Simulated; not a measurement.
# CdS (P6_3mc): calculation of the elastic constants

What are the elastic constants of CdS (P6_3mc), and is the cell stable? The task is a calculation of the elastic constants, for CdS (P6_3mc).

Computed with an electronic-structure code, driven from Python. Level of theory: DFT r2SCAN, plane waves, PAW.

**What was measured.**

“Isotope dependence of band-gap energy”, 2008, arxiv:0807.2152 quotes, for a bulk crystal of CdS: band gap 2.5809 ± 0.0002 eV.

How close the calculation comes is told below.

## 1. The system

The structure is hexagonal, space group P6_3mc (No. 186). The conventional cell has a = 4.150 Å, b = 4.150 Å, c = 6.737 Å, α = 90.00°, β = 90.00°, γ = 120.00°. Cd (site symmetry 3m) is surrounded by 4 S at 2.53 to 2.54 Å. S (site symmetry 3m) has 4 Cd at 2.53 to 2.54 Å as nearest neighbours.

The script holds or builds the structure itself.

## 2. The script

Input file elastic.py:

```python
"""Stiffness tensor and moduli of CdS."""

import warnings

import dft as az
from ase import Atoms
import numpy as np

warnings.simplefilter("ignore", az.DeckWarning)

atoms = Atoms(
    ["Cd", "Cd", "S", "S"],
    scaled_positions=[
        (1 / 3, 2 / 3, 0.0),
        (2 / 3, 1 / 3, 0.5),
        (1 / 3, 2 / 3, 0.375),
        (2 / 3, 1 / 3, 0.875),
    ],
    cell=[
        (4.15, 0.0, 0.0),
        (-2.075, 3.59400543, 0.0),
        (0.0, 0.0, 6.737),
    ],
    pbc=True,
)
xtal = az.Crystal.from_ase(atoms)

base = (
    xtal.calculation()
    .occupations("fixed")
    .functional(az.Functional.R2SCAN)
    .basis(650)
    .pseudopotentials("paw")
    .kpoints(6, 6, 4)
)
res = base.elastic("clamped_ion", amplitude=0.005).run(threads=1, backend="cpu")
elastic = res.elastic

print("C_ij (GPa), Voigt order xx yy zz yz xz xy")
for row in elastic.c_gpa:
    print(" ".join(f"{value:8.1f}" for value in row))
print("smallest eigenvalue of C:", round(elastic.stability.min_eigenvalue_gpa, 1), "GPa; tensor positive definite:", elastic.stability.min_eigenvalue_gpa > 0)
# averaged moduli need a positive definite tensor
if elastic.stability.min_eigenvalue_gpa > 0:
    m = elastic.moduli
    print(f"K = {m.k_hill_gpa:.1f}, G = {m.g_hill_gpa:.1f}, E = {m.youngs_gpa:.1f} GPa, Poisson ratio {m.poisson:.3f}, K/G = {m.k_hill_gpa / m.g_hill_gpa:.2f}")
```

## 3. The input behind the calls

The package turns the script's settings into the engine's input:

```yaml
crystal:
  lattice:
    - [4.15, 0.0, 0.0]
    - [-2.075, 3.59400543, 0.0]
    - [0.0, 0.0, 6.737]
  atoms:
    - { symbol: Cd, position: [0.3333333333333333, 0.6666666666666666, 0.0] }
    - { symbol: Cd, position: [0.6666666666666665, 0.3333333333333333, 0.5] }
    - { symbol: S, position: [0.3333333333333333, 0.6666666666666666, 0.37499999999999994] }
    - { symbol: S, position: [0.6666666666666665, 0.3333333333333333, 0.875] }
basis:
  ecutwfc: 650.0
kpoints:
  mp_grid:
    grid: [6, 6, 4]
hamiltonian:
  xc: r2scan
  pseudopotentials:
    kind: paw
scf:
  occupations:
    method: fixed
elastic:
  mode: clamped_ion
  amplitude: 0.005
```

## 4. The run

On the command line:

```sh
$ python elastic.py
```

Log:

```text
C_ij (GPa), Voigt order xx yy zz yz xz xy
   119.1     40.2     27.6     -0.0      0.0      0.0
    40.2    119.1     27.6     -0.0      0.0      0.0
    28.1     28.1    140.6     -0.0      0.0      0.0
     0.0     -0.0      0.0     24.4      0.0      0.0
     0.0     -0.0     -0.0      0.0     24.4      0.0
     0.0     -0.0      0.0      0.0      0.0     39.4
smallest eigenvalue of C: 24.4 GPa; tensor positive definite: True
K = 63.4, G = 34.8, E = 88.3 GPa, Poisson ratio 0.268, K/G = 1.82
```

Run time: 6.3 min. Hardware: 1 thread of Arm Neoverse V1, shared host; peak memory 0.87 GiB.

A comment line of the script is reworded here; the code is as run.

## 5. What the engine kept of the run

The report of the run holds:

```
                                                                  item         value
                                                     SCF cycles in all            95
                                                       k-points solved            21
                                                           plane waves          3791
                                                                 bands            32
                                                     valence electrons            52
                                                      free energy (eV)  -18351.23272
                                                      Fermi level (eV)         6.464
lowest empty less highest filled level on the mesh, by band count (eV)         1.657
                              pressure (GPa; positive when compressed)          0.69
```

## 6. The elastic tensor

C in GPa, Voigt order xx yy zz yz xz xy:

```
119.1  40.2  27.6   0.0   0.0   0.0
 40.2 119.1  27.6   0.0   0.0   0.0
 28.1  28.1 140.6   0.0   0.0   0.0
  0.0   0.0   0.0  24.4   0.0   0.0
  0.0   0.0   0.0   0.0  24.4   0.0
  0.0   0.0   0.0   0.0   0.0  39.4
```

Its eigenvalues (GPa): 24.4, 24.4, 39.4, 78.9, 109.5, 190.4.

## 7. Summary of results

| quantity | value |
| --- | --- |
| free energy | -18351.2327 eV (-4587.8082 eV/atom) |
| gap on the mesh | 1.66 eV |
| pressure | 0.69 GPa |
| largest force | 0.071 eV/Å |
| bulk modulus (Hill) | 63.4 GPa |
| shear modulus (Hill) | 34.8 GPa |
| least eigenvalue of C | 24.4 GPa |

**Reading.** All eigenvalues of C are positive, so the cell resists every small strain. The ratio K/G is 1.82, on the ductile side of Pugh's 1.75. The unstrained cell carries a stress of up to 1.1 GPa, so these aren't the constants at zero pressure. On the mesh the gap is 1.66 eV; the true edges may lie between its points. Measured gap of CdS: 2.5809 eV (quoted in “Isotope dependence of band-gap energy”, 2008, arxiv:0807.2152). This calculation gives 1.66 eV (-35.8 %). 2 values of this kind are on record in papers (2.44 to 2.5809 eV); this one was drawn at random among those near their median, those with a stated uncertainty first. Semilocal functionals underestimate gaps, which is the main cause of such a shortfall; excitons and temperature, left out, lower measured gaps and so can't explain it. The pressure of 0.7 GPa means that the cell would grow if relaxed at this level. What to keep in mind:
- The Fermi level of a run with fixed occupations marks the highest occupied state on its mesh, not mid-gap.
- A positive definite tensor excludes instabilities under uniform strain alone; phonons elsewhere in the zone can still be imaginary.
- The cell stands under an uneven stress, so these stress-strain coefficients aren't symmetric, and eigenvalues smaller than that stress decide nothing.
- These are clamped-ion constants: where atoms have free coordinates under strain, the relaxed-ion ones can be far smaller or negative, so this tensor doesn't settle whether the crystal is stable.
- The constants belong to the cell that was strained; where it wasn't relaxed first it may be under stress.
